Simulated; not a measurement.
# PdAu3: bonding charge in real space

Aim: see in PdAu3 how the density differs from that of free atoms, which states sit where, how the density follows a moved atom, how compression changes the bonding charge and how the functional moves the density. The geometry is as listed and is not relaxed.

Computed with an electronic-structure code (DFT PBE, scalar-relativistic, plane waves, PAW, unless a step's input says otherwise).

## 1. The system as given

It takes space group Pm-3m (No. 221, cubic). The conventional cell has a = 4.071 Å, b = 4.071 Å, c = 4.071 Å, α = 90.00°, β = 90.00°, γ = 90.00°. Pd (site symmetry m-3m) has 12 Au at 2.88 Å as nearest neighbours. Around Au (site symmetry 4/mmm) lie 4 Pd at 2.88 Å and 8 Au at 2.88 Å.

Coordinates:

```cif
data_structure
_symmetry_space_group_name_H-M 'Pm-3m'
_symmetry_Int_Tables_number 221
_cell_length_a 4.0711
_cell_length_b 4.0711
_cell_length_c 4.0711
_cell_angle_alpha 90.000
_cell_angle_beta 90.000
_cell_angle_gamma 90.000
_cell_volume 67.47
loop_
_atom_site_label
_atom_site_type_symbol
_atom_site_symmetry_multiplicity
_atom_site_Wyckoff_symbol
_atom_site_fract_x
_atom_site_fract_y
_atom_site_fract_z
_atom_site_occupancy
Pd1 Pd 1 a 0.00000 0.00000 0.00000 1
Au1 Au 3 c 0.00000 0.50000 0.50000 1
```

The structure comes from the Materials Project (structure only).

## 2. Ground state at the listed geometry

Contents of input.yaml:

```yaml
crystal:
  lattice:
    - [4.07108259, 0.0, 0.0]
    - [0.0, 4.07108259, 0.0]
    - [0.0, 0.0, 4.07108259]
  atoms:
    - { symbol: Pd, position: [0.0, 0.0, 0.0] }
    - { symbol: Au, position: [0.0, 0.5, 0.5] }
    - { symbol: Au, position: [0.5, 0.0, 0.5] }
    - { symbol: Au, position: [0.5, 0.5, 0.0] }
basis:
  ecutwfc: 420
  fft_grid_basis: typed
kpoints:
  mp_grid: { grid: [8, 8, 8] }
hamiltonian:
  xc: pbe
  pseudopotentials: { kind: paw }
scf:
  occupations: { method: gaussian, width: 0.05 }
output:
  forces: true
  stress: true
  eigenvalues: true
  bader: true
  write_density: true
  volumetric_format: npy
  elf: true
```

The run is started by

```sh
$ dft run input.yaml --threads 1 --pin off --max-ram 2560MiB --backend cpu --events-out ev --progress --plain --runs-dir out
```

The program printed, shortened:

```text
Warning: RAYON_NUM_THREADS=1 ignored (pool sized by the plan → 1); use --threads N
[...]
Pseudopotentials: kind: paw
Pseudopotential: Pd, paw, valence charge 18, recommended cutoff 420 eV (normal), Pd.paw
Pseudopotential: Au, paw, valence charge 19, recommended cutoff 420 eV (normal), Au.paw
Functional definition: PBE
[...]
Crystal: 4 atoms, lattice volume = 67.473 Å³
Basis set: ecut = 420 eV, 1357 PW (Γ), exchange–correlation on 60×60×60 points (8 copies of the dense FFT grid, shifted against one another)
Bands: 45, of which v1, the nominal top of the filled ones, is band 38 counted from 1 (37 counted from 0)
Symmetry: 48 space group operations
Space group: Pm-3m (ITA 221), of the structure as read, at distance tolerance 4.1e-5 Å
k-points: 35 of 512
[...]
SCF iter   1: F=—  HF=-46421.120499 eV  |F-HF|=—  |Δ(HF+E_count)|=         —  Δρ=3.89e-3  dr2=1.43e-2  ethr=1.77e-3  ⟨swp⟩=6.4  Hψ=5609  notcnv=0  defer=10
[...]
SCF iter   7: F=-46421.121426 eV  HF=-46421.121426 eV  |F-HF|=6.55e-10  |Δ(HF+E_count)|=   1.44e-8  Δρ=3.37e-6  dr2=6.69e-9  ethr=1.33e-10  ⟨swp⟩=8.5  Hψ=5851  notcnv=0
[...]
SCF converged after 7 iterations
Free energy (F): -46421.121426 eV
[...]
E sigma→0 (E₀):  -46421.120377 eV
Entropy (-TS):   -0.002098 eV (-0.524 meV/atom)
Fermi energy:    19.504101 eV
[...]
--- Forces (eV/Å), atoms counted from 1 ---
  atom   1  Pd    -0.00000000     0.00000000    -0.00000000
  atom   2  Au     0.00000000    -0.00000000    -0.00000000
  atom   3  Au     0.00000000    -0.00000000    -0.00000000
  atom   4  Au     0.00000000    -0.00000000     0.00000000
[...]
--- Stress (GPa, compression-positive) ---
        3.515430      -0.000000       0.000000
        0.000000       3.515430       0.000000
        0.000000       0.000000       3.515430
  P = ⅓ Tr σ = 3.5154 GPa (35.154 kbar)
--- Band table (eV; the first three rows and the last of 35) ---
[...]
--- Bader charges: 4 sites ---
  site symbol  charge [e]  shift [e]
     0     Pd      0.0779     0.0000
     1     Au     -0.0260     0.0000
     2     Au     -0.0260     0.0000
     3     Au     -0.0260     0.0000
  estimated error of the sums over rays = 3.4e-4 e
```

It took 28 s on 1 thread of Arm Neoverse N1, shared host; peak memory 0.37 GiB.

## 3. Density, ELF and deformation density

Density in a lattice plane of the grid's cell (edges 4.07 and 4.07 Å, at 0.000 of the third edge), which holds Pd and Au.

Ten even steps from '0' (0.11 e/Å³) to '9' (14.98 e/Å³):
```
886420000000000000002468
664310000000000000001346
332100000000000000000123
110000000000000000000001
000000000000000000000000
000000000011111000000000
000000000123332100000000
000000001345654310000000
000000012467876421000000
000000012479997421000000
000000012467876421000000
000000001345654310000000
000000000123332100000000
000000000011111000000000
000000000000000000000000
110000000000000000000001
332100000000000000000123
664310000000000000001346
886420000000000000002468
987521000000000000012578
```
Columns run along the first of these edges and rows up along the second, over one cell in 24 and 20 even steps from the bottom left corner. Atoms in the plane (fractional): Pd at (0.00, 0.00), Au at (0.50, 0.50).

ELF in the same plane.

Values, 12 rows by 12 columns:
```
0.43 0.51 0.48 0.25 0.15 0.14 0.14 0.14 0.15 0.25 0.48 0.51
0.53 0.48 0.32 0.19 0.18 0.20 0.20 0.20 0.18 0.19 0.32 0.48
0.29 0.25 0.19 0.20 0.24 0.31 0.34 0.31 0.24 0.20 0.19 0.25
0.15 0.15 0.18 0.24 0.37 0.49 0.53 0.49 0.37 0.24 0.18 0.15
0.12 0.14 0.20 0.31 0.49 0.60 0.66 0.60 0.49 0.31 0.20 0.14
0.12 0.14 0.20 0.34 0.53 0.66 0.79 0.66 0.53 0.34 0.20 0.14
0.12 0.14 0.20 0.31 0.49 0.60 0.66 0.60 0.49 0.31 0.20 0.14
0.15 0.15 0.18 0.24 0.37 0.49 0.53 0.49 0.37 0.24 0.18 0.15
0.29 0.25 0.19 0.20 0.24 0.31 0.34 0.31 0.24 0.20 0.19 0.25
0.53 0.48 0.32 0.19 0.18 0.20 0.20 0.20 0.18 0.19 0.32 0.48
0.43 0.51 0.48 0.25 0.15 0.14 0.14 0.14 0.15 0.25 0.48 0.51
0.20 0.43 0.53 0.29 0.15 0.12 0.12 0.12 0.15 0.29 0.53 0.43
```
Columns run along the first of these edges and rows up along the second, over one cell in 12 and 12 even steps from the bottom left corner. Atoms in the plane (fractional): Pd at (0.00, 0.00), Au at (0.50, 0.50).

Both are smooth fields of the valence electrons: close to the nuclei they are not physical.

The reference for the deformation density is the superposition of neutral spherical atoms (taken from a run stopped after its first cycle, not shown).

Deformation density: the crystal less neutral atoms. These are valence pseudo-densities (PAW): inside the atomic spheres they are not the true ones.

Deformation density in a lattice plane of the grid's cell (edges 4.07 and 4.07 Å, at 0.000 of the third edge), which holds Pd and Au.

Ten even steps from '0' (-136.86 × 10⁻³ e/Å³) to '9' (88.56 × 10⁻³ e/Å³):
```
863113566777777766531136
530014567777777776541003
310135677776667777653101
333456777766666777765433
555677776655555667777655
666777765444444456777766
677777654323432345677777
777776543235653234567777
777766543455555434566777
777666544565456544566677
777766543455555434566777
777776543235653234567777
677777654323432345677777
666777765444444456777766
555677776655555667777655
333456777766666777765433
310135677776667777653101
530014567777777776541003
863113566777777766531136
986423566777777766532468
```
Columns run along the first of these edges and rows up along the second, over one cell in 24 and 20 even steps from the bottom left corner. Atoms in the plane (fractional): Pd at (0.00, 0.00), Au at (0.50, 0.50).

> Where does charge go when the atoms form this crystal?

- Au–Pd (2.88 Å): Δρ is +0.04 e/Å³ at the midpoint.
- Au–Au (2.88 Å): Δρ is +0.04 e/Å³ at the midpoint.
- In all about 0.28 e an atom is rearranged against the free atoms.
- Bader charges: Pd +0.08 and Au −0.03 e.

## 4. Densities by energy window

The windows are set from the levels of the base run, in eV from its Fermi level.

input.yaml: that of step 2 with these lines changed.

```diff
@@ -20,9 +20,26 @@
   occupations: { method: gaussian, width: 0.05 }
+  n_extra_bands: 6
 output:
   forces: true
-  stress: true
+  stress: false
   eigenvalues: true
-  bader: true
-  write_density: true
+  bader: false
+  write_density: false
   volumetric_format: npy
-  elf: true
+  band_densities:
+    - { e_range: [-0.25, 0.25] }
+    - { e_range: [-1.2, 0.0] }
+    - { e_range: [0.0, 1.2] }
+    - { e_range: [-8.89, -5.91] }
+    - { e_range: [-5.91, -2.96] }
+  dos:
+    e_range: [-30, 8]
+    de: 0.02
+    method: { smearing: { sigma: 0.03, scheme: gaussian } }
+    projected: { site_lists: { Au: [Au], Pd: [Pd] } }
+checkpoint:
+  read: start.run
+  write: ck
+  compress: false
+  write_wavefunctions: false
+  write_every: 100000
```

The run is started by

```sh
$ dft run input.yaml --threads 1 --pin off --max-ram 2560MiB --backend cpu --events-out ev --progress --plain --runs-dir out
```

The program printed, shortened:

```text
Warning: RAYON_NUM_THREADS=1 ignored (pool sized by the plan → 1); use --threads N
scf.n_extra_bands = 6 over 38 filled bands (N_el = 75.0): the run solves 44 bands
[...]
[... 4 set-up lines as earlier in the session ...]
[...]
Crystal: 4 atoms, lattice volume = 67.473 Å³
Basis set: ecut = 420 eV, 1357 PW (Γ), exchange–correlation on 60×60×60 points (8 copies of the dense FFT grid, shifted against one another)
Bands: 44, of which v1, the nominal top of the filled ones, is band 38 counted from 1 (37 counted from 0)
[... 2 set-up lines as earlier in the session ...]
k-points: 35 of 512
[...]
SCF converged after 2 iterations
Free energy (F): -46421.121426 eV
[...]
E sigma→0 (E₀):  -46421.120377 eV
Entropy (-TS):   -0.002098 eV (-0.524 meV/atom)
Fermi energy:    19.504102 eV
[...]
--- Forces (eV/Å), atoms counted from 1 ---
  atom   1  Pd     0.00000000    -0.00000000    -0.00000000
  atom   2  Au     0.00000000    -0.00000000    -0.00000000
  atom   3  Au     0.00000000    -0.00000000     0.00000000
  atom   4  Au    -0.00000000    -0.00000000     0.00000000
[...]
--- Band table (eV; the first three rows and the last of 35) ---
[...]
--- Band densities, each state counted as filled ---
  window                                       electrons  max residual (eV)  cut levels
  e_range: [-0.25, 0.25]                        0.726562             1.4e-4           0
  e_range: [-1.2, 0]                            5.992188             2.3e-6           0
  e_range: [0, 1.2]                             1.269531             2.1e-4           0
  e_range: [-8.89, -5.91]                       2.855469             2.3e-6           0
  e_range: [-5.91, -2.96]                      22.957031             2.3e-6           0
```

Wall time 9.3 s (1 thread of Arm Neoverse N1, shared host); peak memory 0.36 GiB.

```tsv
window (eV from the Fermi level)	what it holds	electrons a cell	main Löwdin character
−8.9 to −5.9 eV	the lower third of the occupied valence band	2.85	Au 6s (50 %) and Au 5d (45 %)
−5.9 to −3.0 eV	the middle third of the occupied valence band	22.96	Au 5d (85 %) and Pd 4d (10 %)
−1.2 to 0.0 eV	the filled states just under the Fermi level	5.99	Pd 4d (60 %) and Au 5d (35 %)
−0.25 to +0.25 eV	the states at the Fermi level	0.73	Au 5d (35 %), Au 6s (35 %) and Pd 4d (30 %)
0.0 to +1.2 eV	the empty states just over the Fermi level	1.27	Au 6s (50 %), Au 5d (30 %) and Pd 4d (20 %)
```

Density of the states at the Fermi level, scaled to one electron a cell, in a lattice plane of the grid's cell (edges 4.07 and 4.07 Å, at 0.000 of the third edge), which holds Pd and Au.

Values in 10⁻³ per Å³, 12 rows by 12 columns:
```
180.73 142.87  58.19  15.44   6.10   4.43   4.18   4.43   6.10  15.44  58.19 142.87
 81.56  58.19  23.85   9.13   5.69   5.41   5.52   5.41   5.69   9.13  23.85  58.19
 19.55  15.44   9.13   6.24   7.03   9.30  10.28   9.30   7.03   6.24   9.13  15.44
  6.53   6.10   5.69   7.03  13.82  26.08  27.59  26.08  13.82   7.03   5.69   6.10
  4.24   4.43   5.41   9.30  26.08  52.93  63.23  52.93  26.08   9.30   5.41   4.43
  3.86   4.18   5.52  10.28  27.59  63.23 101.07  63.23  27.59  10.28   5.52   4.18
  4.24   4.43   5.41   9.30  26.08  52.93  63.23  52.93  26.08   9.30   5.41   4.43
  6.53   6.10   5.69   7.03  13.82  26.08  27.59  26.08  13.82   7.03   5.69   6.10
 19.55  15.44   9.13   6.24   7.03   9.30  10.28   9.30   7.03   6.24   9.13  15.44
 81.56  58.19  23.85   9.13   5.69   5.41   5.52   5.41   5.69   9.13  23.85  58.19
180.73 142.87  58.19  15.44   6.10   4.43   4.18   4.43   6.10  15.44  58.19 142.87
227.66 180.73  81.56  19.55   6.53   4.24   3.86   4.24   6.53  19.55  81.56 180.73
```
Columns run along the first of these edges and rows up along the second, over one cell in 12 and 12 even steps from the bottom left corner. Atoms in the plane (fractional): Pd at (0.00, 0.00), Au at (0.50, 0.50).

Projected on a minimal set of atomic orbitals (Löwdin), they are Au 5d (35 %), Au 6s (35 %) and Pd 4d (30 %). In space (atomic cells sized by Bader volumes) the density divides as Au about 60 % and Pd about 40 %. 

## 5. Moving Au4 by 0.15 Å

The shift is (-0.037, -0.140, -0.039) Å; all periodic copies of the atom move with it.

input.yaml: that of step 2 with these lines changed.

```diff
@@ -9,3 +9,3 @@
     - { symbol: Au, position: [0.5, 0.0, 0.5] }
-    - { symbol: Au, position: [0.5, 0.5, 0.0] }
+    - { symbol: Au, position: [0.4908790087, 0.4655902289, -0.0095050831] }
 basis:
@@ -27,2 +27 @@
   volumetric_format: npy
-  elf: true
```

The run is started by

```sh
$ dft run input.yaml --threads 1 --pin off --max-ram 2560MiB --backend cpu --events-out ev --progress --plain --runs-dir out
```

The program printed:

```text
Warning: RAYON_NUM_THREADS=1 ignored (pool sized by the plan → 1); use --threads N
Engine: dft, aarch64-unknown-linux-gnu
[... 4 set-up lines as earlier in the session ...]
  parameter kappa = 0.804
  parameter beta = 0.06672455060314922
  exchange = pbe_x(kappa = kappa, mu = beta*pi^2/3)
  correlation = pbe_c(beta = beta)
Crystal: 4 atoms, lattice volume = 67.473 Å³
Basis set: ecut = 420 eV, 1357 PW (Γ), exchange–correlation on 60×60×60 points (8 copies of the dense FFT grid, shifted against one another)
Bands: 45, of which v1, the nominal top of the filled ones, is band 38 counted from 1 (37 counted from 0)
Symmetry: 1 space group operations
Space group: P1 (ITA 1), of the structure as read, at distance tolerance 4.1e-5 Å
k-points: 260 of 512 (time reversal used)
Non-local potential: Pd, projectors of the file, l = 0: 2, l = 1: 2, l = 2: 2, l = 3: 1
Non-local potential: Au, projectors of the file, l = 0: 3, l = 1: 2, l = 2: 2, l = 3: 1
PAW form: soft (Blöchl's): semilocal exchange-correlation on the pseudo side does not see the compensation charge
PAW one-centre angular grid: Pd, 590 points (default); XC on 64 Gauss nodes
PAW one-centre angular grid: Au, 590 points (default); XC on 64 Gauss nodes
Initial density: superposition of atomic densities (neutral atoms: chi_scale 0, normalization atom), corrected by the library's trained network
Initial wavefunctions: pseudopotential atomic-orbital guess
Functional: x = pbe(κ = 0.804, μ = 0.2195149727645171), c = pbe(β = 0.06672455060314922)
SCF iter   1: F=—  HF=-46421.036947 eV  |F-HF|=—  |Δ(HF+E_count)|=         —  Δρ=3.93e-3  dr2=1.43e-2  ethr=1.77e-3  ⟨swp⟩=6.5  Hψ=41207  notcnv=0  defer=53
preconditioner: auto → Kerker (q_TF=auto, 2.777 Å⁻¹)  [metal: Δε(μ)=0.040 eV  Ē_g=9.943 eV  σ=0.050 eV  W_gap=0.41  n_scr=26 (ndim 8)  ℏωp=29.6 eV  f_vac=0.000  D(μ)=1.42/eV (n_scr^D=6)]
SCF iter   2: F=—  HF=-46421.038693 eV  |F-HF|=—  |Δ(HF+E_count)|=   1.75e-3  Δρ=2.04e-3  dr2=4.60e-3  ethr=1.91e-5  ⟨swp⟩=1.8  Hψ=17202  notcnv=0  defer=203
SCF iter   3: F=—  HF=-46421.038311 eV  |F-HF|=—  |Δ(HF+E_count)|=   3.82e-4  Δρ=3.71e-4  dr2=2.63e-4  ethr=6.14e-6  ⟨swp⟩=1.2  Hψ=11183  notcnv=0  defer=203
SCF iter   4: F=—  HF=-46421.038248 eV  |F-HF|=—  |Δ(HF+E_count)|=   6.32e-5  Δρ=1.26e-4  dr2=1.73e-5  ethr=3.51e-7  ⟨swp⟩=1.7  Hψ=12251  notcnv=0  defer=203
SCF iter   5: F=—  HF=-46421.038247 eV  |F-HF|=—  |Δ(HF+E_count)|=   9.65e-7  Δρ=3.53e-5  dr2=1.28e-6  ethr=2.30e-8  ⟨swp⟩=2.0  Hψ=16434  notcnv=0  defer=203
SCF iter   6: F=—  HF=-46421.038247 eV  |F-HF|=—  |Δ(HF+E_count)|=   1.74e-7  Δρ=1.13e-5  dr2=1.16e-7  ethr=1.71e-9  ⟨swp⟩=2.1  Hψ=15754  notcnv=0  defer=203
SCF iter   7: F=-46421.038247 eV  HF=-46421.038247 eV  |F-HF|=6.91e-10  |Δ(HF+E_count)|=   1.85e-8  Δρ=3.61e-6  dr2=7.64e-9  ethr=1.33e-10  ⟨swp⟩=8.6  Hψ=44880  notcnv=0
SCF 1 converged in 7 iterations: F = -46421.038247 eV  dr2 = 7.64e-9
SCF converged after 7 iterations
Free energy (F): -46421.038247 eV
Harris-Foulkes:  -46421.038247 eV  (|F-HF|=6.91e-10)
Internal energy: -46421.036335 eV  (E = F + TS)
E sigma→0 (E₀):  -46421.037291 eV
Entropy (-TS):   -0.001912 eV (-0.478 meV/atom)
Fermi energy:    19.511701 eV
--- Per-component energies (eV) ---
  E_band       = -794.582478
  E_kinetic    = 2328.927341
  E_local      = -7031.972876  (includes V_loc(G=0)·N_el)
  E_nonlocal   = 440.711167
  E_hartree    = 2960.005375
  E_xc         = -852.739579
  E_vxc        = -1037.394583  (∫ρ·V_xc dr)
  E_paw        = -32870.997554  (= ΣΔE_a)
  E_vpaw       = -1414.868404  (= ΣTr[D̂ρ^β])
  E_aug_tail   = 0.004578  (compensation charges beyond the density's cutoff)
  E_ewald      = -11394.974786
  E_smearing   = -0.001912  (= −TS)
  E_closure    = -0.000000  (closes the sum)
  Σ components = -46421.038247   (vs F -46421.038247, Δ=0.00e0)
--- Forces (eV/Å), atoms counted from 1 ---
  atom   1  Pd    -0.16278384    -0.55150147     0.03695538
  atom   2  Au    -0.16483148     0.15829131    -0.17164331
  atom   3  Au     0.04501198    -0.64586571    -0.19688245
  atom   4  Au     0.28260149     1.03906871     0.33157122
  max |Σ_I F_I| component: 7.16e-6 eV/Å
--- Stress (GPa, compression-positive) ---
        4.406209       0.207866       0.060122
        0.207866       4.474342       0.255506
        0.060122       0.255506       4.537001
  P = ⅓ Tr σ = 4.4725 GPa (44.725 kbar)
--- Band table (eV; the first three rows and the last of 260) ---
  k-point 0: bands = ["-85.5407", "-85.5290", "-85.5222", "-64.0165", "-37.0817", "-37.0712", "-37.0685", "-36.9628", "-36.9616", "-36.9577", "-36.9155", "-36.9142", "-36.9132", "-29.7764", "-29.7693", "-29.7688", "10.6329", "13.0321", "13.4020", "13.4297", "13.4986", "13.5094", "13.5229", "15.6729", "15.6840", "15.7378", "17.0225", "17.0737", "17.9404", "18.2712", "18.3086", "18.3165", "18.7868", "18.8156", "19.2460", "19.2557", "19.2621", "21.3770", "21.3864", "21.4522", "25.8562", "25.9019", "28.2200", "30.3733", "30.3940"]
  k-point 1: bands = ["-85.5402", "-85.5293", "-85.5223", "-64.0165", "-37.0791", "-37.0662", "-37.0646", "-36.9672", "-36.9635", "-36.9539", "-36.9199", "-36.9171", "-36.9153", "-29.7765", "-29.7695", "-29.7692", "10.8111", "13.1299", "13.4808", "13.5244", "13.5466", "13.6267", "13.6309", "15.5870", "15.7447", "15.8031", "16.9006", "17.0933", "17.7389", "17.8697", "18.0079", "18.3167", "18.6740", "18.7269", "18.9354", "18.9565", "19.2508", "20.3424", "22.0888", "22.1330", "25.7084", "26.6398", "28.6914", "30.0956", "30.1637"]
  k-point 2: bands = ["-85.5389", "-85.5304", "-85.5225", "-64.0165", "-37.0722", "-37.0570", "-37.0494", "-36.9756", "-36.9673", "-36.9495", "-36.9350", "-36.9220", "-36.9195", "-29.7768", "-29.7705", "-29.7696", "11.3239", "13.3892", "13.6400", "13.7032", "13.8280", "13.9220", "13.9746", "15.3608", "15.8909", "15.9634", "16.5221", "16.9961", "17.0692", "17.1572", "17.5849", "18.0796", "18.3173", "18.4223", "18.4431", "18.6071", "18.8570", "19.2539", "23.4679", "23.4854", "25.3614", "26.8474", "29.3186", "29.3533", "29.8261"]
  k-point 259: bands = ["-85.5344", "-85.5331", "-85.5243", "-64.0164", "-37.1386", "-37.0471", "-37.0362", "-37.0341", "-36.9412", "-36.9389", "-36.9078", "-36.9057", "-36.9049", "-29.7773", "-29.7702", "-29.7697", "12.9453", "12.9566", "12.9723", "13.3266", "15.1643", "15.2285", "15.2333", "15.6216", "15.6683", "15.6797", "16.0548", "16.1165", "17.9502", "17.9649", "17.9930", "18.7030", "18.7450", "18.7606", "18.8597", "18.9039", "19.0443", "19.4874", "19.5250", "19.5721", "23.1897", "23.2215", "23.2473", "25.6725", "34.2155"]
--- Bader charges: 4 sites ---
  site symbol  charge [e]  shift [e]
     0     Pd      0.0780     0.0001
     1     Au     -0.0267     0.0000
     2     Au     -0.0254     0.0000
     3     Au     -0.0258     0.0001
  estimated error of the sums over rays = 3.6e-4 e
```

It took 2.6 min on 1 thread of Arm Neoverse N1, shared host; peak memory 0.7 GiB.

Change of the density less the rigid motion of the neutral atom's own density.

About 0.09 e is rearranged in the cell. 

The force on it changes by 1.13 eV/Å along the move, against it: a stiffness of about 7.5 eV/Å² for this sublattice shift.

(Part 1 of 2 ends here.)
